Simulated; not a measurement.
# YTe: magnetic order and moments, part 2 of 2

The task, for YTe: sweep the held total moment.

DFT PBEsol, scalar-relativistic, plane waves, PAW. The steps go on from the part before.

### Step 7. Held total moment: 1 μB

File input.yaml:

```yaml
crystal:
  lattice:
    - [4.1090938522, 0.0, 0.0]
    - [-2.0545469261, 3.5585796626, 0.0]
    - [0.0, 0.0, 4.06166601]
  atoms:
    - { symbol: "Y", position: [0.3333333333, 0.6666666667, 0.0] }
    - { symbol: Te, position: [0.6666666667, 0.3333333333, 0.5] }
basis:
  ecutwfc: 420
kpoints:
  mp_grid: { grid: [12, 12, 10] }
hamiltonian:
  xc: pbesol
scf:
  occupations: { method: gaussian, width: 0.1 }
  lower_state_search: "off"
output:
  forces: true
  stress: true
  eigenvalues: true
magnetization:
  spin_polarized: true
  initial_magnetization: 1.0
  spin_locking: { lock_magnetization: hard }
```

The run is started by

```console
dft run input.yaml --threads 1 --pin off --max-ram 2560MiB --backend cpu --events-out ev --progress --plain --runs-dir out
```

The program printed, cut to the lines that bear on the results:

```text
[...]
SCF converged after 9 iterations
Stability checked in part: among states of this total moment the steps that led to this state did not find it unstable. No probe was made; neither looks for a lower state of another moment (fixed_total_moment; see scf.lower_state_search)
Magnetization: 1.0000 μB (14.0000 up, 13.0000 down)
Absolute magnetization: 1.0314 μB (∫|ρ↑−ρ↓|, with the PAW one-centre terms)
Spin contamination: 0.0037 ħ² per cell (⟨S²⟩ above its minimum at these occupations)
Per-site moments (μB) at R_I (Å): [(0.40613369016117273, 1.2881959668691598), (0.007520475287688855, 1.2881959668691598)]
Free energy (F): -10699.264880 eV
[...]
E sigma→0 (E₀):  -10699.264677 eV
Entropy (-TS):   -0.000406 eV (-0.203 meV/atom)
Fermi energy:    10.896035 (↑ 11.530502, ↓ 9.740632) eV
[...]
--- Forces (eV/Å), atoms counted from 1 ---
  atom   1  Y      0.00000000     0.00000000     0.00000000
  atom   2  Te     0.00000000     0.00000000     0.00000000
[...]
--- Stress (GPa, compression-positive) ---
       -2.085146      -0.000000       0.000000
        0.000000      -2.085146       0.000000
        0.000000       0.000000      -2.879401
  P = ⅓ Tr σ = -2.3499 GPa (-23.499 kbar)
--- Band table (eV; the first three rows and the last of 228) ---
  k-point 0 ↑: bands = ["-32.3405", "-26.1639", "-26.1639", "-26.1600", "-26.1411", "-26.1411", "-12.3647", "-12.3567", "-12.3567", "-1.6419", "8.6148", "8.6148", "8.8212", "9.4546", "12.1395", "13.1476", "13.1476", "13.6409"]
[...]
```

Run time: 23 s. Hardware: 1 thread of Arm Neoverse V2, shared host; peak memory 0.51 GiB.

Result: -5349.6323 eV/atom at zero smearing, pressure -2.35 GPa and no gap on the mesh. Site moments in spheres: Y +0.41 μB; cell moment 1.00 μB.

### Step 8. Held total moment set to 1.25 μB

input.yaml: that of step 7 with these lines changed.

```diff
@@ -23,3 +23,3 @@
   spin_polarized: true
-  initial_magnetization: 1.0
+  initial_magnetization: 1.25
   spin_locking: { lock_magnetization: hard }
```

The run is started by

```console
dft run input.yaml --threads 1 --pin off --max-ram 2560MiB --backend cpu --events-out ev --progress --plain --runs-dir out
```

The program printed, cut to the lines that bear on the results:

```text
Warning: output.stress: scf.convergence.dr2_threshold = 1e-7 eV (the SCF's general default) is looser than the 2e-10 eV advised for a printed stress (1e-10 eV for each atom of the cell: 2). What an SCF threshold leaves in a stress goes as its square root, and in the free energy as the [...]
Warning: RAYON_NUM_THREADS=1 ignored (pool sized by the plan → 1); use --threads N
[...]
[... 4 set-up lines as earlier in the session ...]
[...]
Crystal: 2 atoms, lattice volume = 59.392 Å³
Basis set: ecut = 420 eV, 1177 PW (Γ), exchange–correlation on 60×60×60 points (8 copies of the dense FFT grid, shifted against one another)
Bands: 19, of which v1, the nominal top of the filled ones, is band 14 counted from 1 (13 counted from 0)
[... 2 set-up lines as earlier in the session ...]
[...]
Magnetization: 1.2500 μB (14.1250 up, 12.8750 down)
Absolute magnetization: 1.2527 μB (∫|ρ↑−ρ↓|, with the PAW one-centre terms)
Spin contamination: 0.0034 ħ² per cell (⟨S²⟩ above its minimum at these occupations)
Per-site moments (μB) at R_I (Å): [(0.48465140001150464, 1.2881959668691598), (0.08650655508944725, 1.2881959668691598)]
Free energy (F): -10698.901831 eV
[...]
E sigma→0 (E₀):  -10698.898039 eV
Entropy (-TS):   -0.007583 eV (-3.792 meV/atom)
Fermi energy:    10.437721 (↑ 12.030085, ↓ 8.845357) eV
[...]
--- Forces (eV/Å), atoms counted from 1 ---
  atom   1  Y      0.00000000     0.00000000     0.00000000
  atom   2  Te     0.00000000     0.00000000     0.00000000
[...]
--- Stress (GPa, compression-positive) ---
       -2.497204       0.000000       0.000000
        0.000000      -2.497204       0.000000
        0.000000       0.000000      -1.157984
  P = ⅓ Tr σ = -2.0508 GPa (-20.508 kbar)
--- Band table (eV; the first three rows and the last of 228) ---
  k-point 0 ↑: bands = ["-32.2127", "-26.3035", "-26.3035", "-26.3004", "-26.3004", "-26.2925", "-12.2682", "-12.2397", "-12.2397", "-1.7562", "8.5331", "8.5331", "8.7457", "9.4673", "12.1034", "13.1730", "13.1730", "13.6245", "13.6245"]
[...]
```

Wall time 24 s (1 thread of Arm Neoverse V2, shared host); peak memory 0.51 GiB.

Result: -5349.4490 eV/atom at zero smearing, pressure -2.05 GPa and no gap on the mesh. Site moments in spheres: Y +0.48, Te +0.09 μB; cell moment 1.25 μB.

### Step 9. Held total moment set to 1.5 μB

input.yaml: that of step 8 with these lines changed.

```diff
@@ -23,3 +23,3 @@
   spin_polarized: true
-  initial_magnetization: 1.25
+  initial_magnetization: 1.5
   spin_locking: { lock_magnetization: hard }
```

The run is started by

```console
dft run input.yaml --threads 1 --pin off --max-ram 2560MiB --backend cpu --events-out ev --progress --plain --runs-dir out
```

The program printed, cut to the lines that bear on the results:

```text
[...]
SCF converged after 8 iterations
Stability checked in part: among states of this total moment the steps that led to this state did not find it unstable. No probe was made; neither looks for a lower state of another moment (fixed_total_moment; see scf.lower_state_search)
Magnetization: 1.5000 μB (14.2500 up, 12.7500 down)
Absolute magnetization: 1.5011 μB (∫|ρ↑−ρ↓|, with the PAW one-centre terms)
Spin contamination: 0.0031 ħ² per cell (⟨S²⟩ above its minimum at these occupations)
Per-site moments (μB) at R_I (Å): [(0.5551231561475102, 1.2881959668691598), (0.17079186694714463, 1.2881959668691598)]
Free energy (F): -10698.483449 eV
[...]
E sigma→0 (E₀):  -10698.478872 eV
Entropy (-TS):   -0.009153 eV (-4.576 meV/atom)
Fermi energy:    10.449954 (↑ 12.199932, ↓ 8.699976) eV
[...]
--- Forces (eV/Å), atoms counted from 1 ---
  atom   1  Y      0.00000000     0.00000000     0.00000000
  atom   2  Te     0.00000000     0.00000000     0.00000000
[...]
--- Stress (GPa, compression-positive) ---
       -2.786376       0.000000       0.000000
        0.000000      -2.786376       0.000000
        0.000000       0.000000       0.620303
  P = ⅓ Tr σ = -1.6508 GPa (-16.508 kbar)
--- Band table (eV; the first three rows and the last of 228) ---
  k-point 0 ↑: bands = ["-32.0843", "-26.4532", "-26.4532", "-26.4393", "-26.4393", "-26.4221", "-12.1646", "-12.1237", "-12.1237", "-1.8701", "8.4510", "8.4510", "8.6679", "9.4803", "12.0664", "13.2032", "13.2032", "13.6118", "13.6118"]
[...]
```

Wall time 21 s (1 thread of Arm Neoverse V2, shared host); peak memory 0.51 GiB.

Read-out: -5349.2394 eV/atom at zero smearing, pressure -1.65 GPa and no gap on the mesh. Site moments in spheres: Y +0.56, Te +0.17 μB; cell moment 1.50 μB.

### Step 10. Held total moment: 1.75 μB

input.yaml: that of step 9 with these lines changed.

```diff
@@ -23,3 +23,3 @@
   spin_polarized: true
-  initial_magnetization: 1.5
+  initial_magnetization: 1.75
   spin_locking: { lock_magnetization: hard }
```

The run is started by

```console
dft run input.yaml --threads 1 --pin off --max-ram 2560MiB --backend cpu --events-out ev --progress --plain --runs-dir out
```

The program printed, cut to the lines that bear on the results:

```text
[...]
SCF converged after 8 iterations
Stability checked in part: among states of this total moment the steps that led to this state did not find it unstable. No probe was made; neither looks for a lower state of another moment (fixed_total_moment; see scf.lower_state_search)
Magnetization: 1.7500 μB (14.3750 up, 12.6250 down)
Absolute magnetization: 1.7502 μB (∫|ρ↑−ρ↓|, with the PAW one-centre terms)
Spin contamination: 0.0029 ħ² per cell (⟨S²⟩ above its minimum at these occupations)
Per-site moments (μB) at R_I (Å): [(0.621017585600247, 1.2881959668691598), (0.2566584501858783, 1.2881959668691598)]
Free energy (F): -10698.028453 eV
[...]
E sigma→0 (E₀):  -10698.023532 eV
Entropy (-TS):   -0.009842 eV (-4.921 meV/atom)
Fermi energy:    10.453146 (↑ 12.340906, ↓ 8.565387) eV
[...]
--- Forces (eV/Å), atoms counted from 1 ---
  atom   1  Y      0.00000000     0.00000000     0.00000000
  atom   2  Te     0.00000000     0.00000000     0.00000000
[...]
--- Stress (GPa, compression-positive) ---
       -2.810351       0.000000       0.000000
        0.000000      -2.810351       0.000000
        0.000000       0.000000       2.276669
  P = ⅓ Tr σ = -1.1147 GPa (-11.147 kbar)
--- Band table (eV; the first three rows and the last of 228) ---
  k-point 0 ↑: bands = ["-31.9627", "-26.6013", "-26.6013", "-26.5731", "-26.5731", "-26.5506", "-12.0683", "-12.0124", "-12.0124", "-1.9839", "8.3682", "8.3682", "8.5885", "9.4906", "12.0257", "13.2310", "13.2310", "13.6006", "13.6006"]
[...]
```

Wall time 21 s (1 thread of Arm Neoverse V2, shared host); peak memory 0.51 GiB.

Read-out: -5349.0118 eV/atom at zero smearing, pressure -1.11 GPa and no gap on the mesh. Site moments in spheres: Y +0.62, Te +0.26 μB; cell moment 1.75 μB.

### Step 11. Held total moment set to 2 μB

input.yaml: that of step 10 with these lines changed.

```diff
@@ -23,3 +23,3 @@
   spin_polarized: true
-  initial_magnetization: 1.75
+  initial_magnetization: 2.0
   spin_locking: { lock_magnetization: hard }
```

The run is started by

```console
dft run input.yaml --threads 1 --pin off --max-ram 2560MiB --backend cpu --events-out ev --progress --plain --runs-dir out
```

The program printed, cut to the lines that bear on the results:

```text
Warning: output.stress: scf.convergence.dr2_threshold = 1e-7 eV (the SCF's general default) is looser than the 2e-10 eV advised for a printed stress (1e-10 eV for each atom of the cell: 2). What an SCF threshold leaves in a stress goes as its square root, and in the free energy as the [...]
Warning: RAYON_NUM_THREADS=1 ignored (pool sized by the plan → 1); use --threads N
[...]
[... 4 set-up lines as earlier in the session ...]
[...]
Crystal: 2 atoms, lattice volume = 59.392 Å³
Basis set: ecut = 420 eV, 1177 PW (Γ), exchange–correlation on 60×60×60 points (8 copies of the dense FFT grid, shifted against one another)
Bands: 19, of which v1, the nominal top of the filled ones, is band 14 counted from 1 (13 counted from 0)
[... 2 set-up lines as earlier in the session ...]
[...]
Magnetization: 2.0000 μB (14.5000 up, 12.5000 down)
Absolute magnetization: 2.0000 μB (∫|ρ↑−ρ↓|, with the PAW one-centre terms)
Spin contamination: 0.0027 ħ² per cell (⟨S²⟩ above its minimum at these occupations)
Per-site moments (μB) at R_I (Å): [(0.68361741993571, 1.2881959668691598), (0.3442309847415303, 1.2881959668691598)]
Free energy (F): -10697.540885 eV
[...]
E sigma→0 (E₀):  -10697.535236 eV
Entropy (-TS):   -0.011299 eV (-5.650 meV/atom)
Fermi energy:    10.462279 (↑ 12.471484, ↓ 8.453073) eV
[...]
--- Forces (eV/Å), atoms counted from 1 ---
  atom   1  Y      0.00000000     0.00000000     0.00000000
  atom   2  Te     0.00000000     0.00000000     0.00000000
[...]
--- Stress (GPa, compression-positive) ---
       -2.453477      -0.000000       0.000000
        0.000000      -2.453477       0.000000
        0.000000       0.000000       3.527325
  P = ⅓ Tr σ = -0.4599 GPa (-4.599 kbar)
--- Band table (eV; the first three rows and the last of 228) ---
  k-point 0 ↑: bands = ["-31.8478", "-26.7415", "-26.7415", "-26.7060", "-26.7060", "-26.6806", "-11.9766", "-11.9077", "-11.9077", "-2.0968", "8.2864", "8.2864", "8.5009", "9.4980", "11.9838", "13.2556", "13.2556", "13.5915", "13.5915"]
[...]
```

Wall time 25 s (1 thread of Arm Neoverse V2, shared host); peak memory 0.51 GiB.

This run gives -5348.7676 eV/atom at zero smearing, pressure -0.46 GPa and no gap on the mesh. Site moments in spheres: Y +0.68, Te +0.34 μB; cell moment 2.00 μB.

### Step 12. Summary: the held total moment

The total moment of the cell is held at each value, at fixed atoms.

```
held moment (μB/cell)  energy above the lowest (meV/atom)  pressure (GPa)
                 0.00                                15.9            -2.9
                 0.25                                13.6            -2.9
                 0.50                                5.48            -2.9
                 0.75                                0.00            -2.8
                 1.00                                23.9            -2.3
                 1.25                                 207            -2.1
                 1.50                                 417            -1.7
                 1.75                                 644            -1.1
                 2.00                                 889            -0.5
```

### Step 13. What came out

What follows sums up all 2 parts.

| quantity | value |
| --- | --- |
| held moment of lowest energy | 0.75 μB/cell |

The energy is lowest at 0.75 μB per cell on this grid, 15.9 meV/atom under the state without net moment. The pressure climbs by 2.4 GPa from the first to the last point: a larger moment wants a larger cell. Spin-orbit coupling is left out for Te.
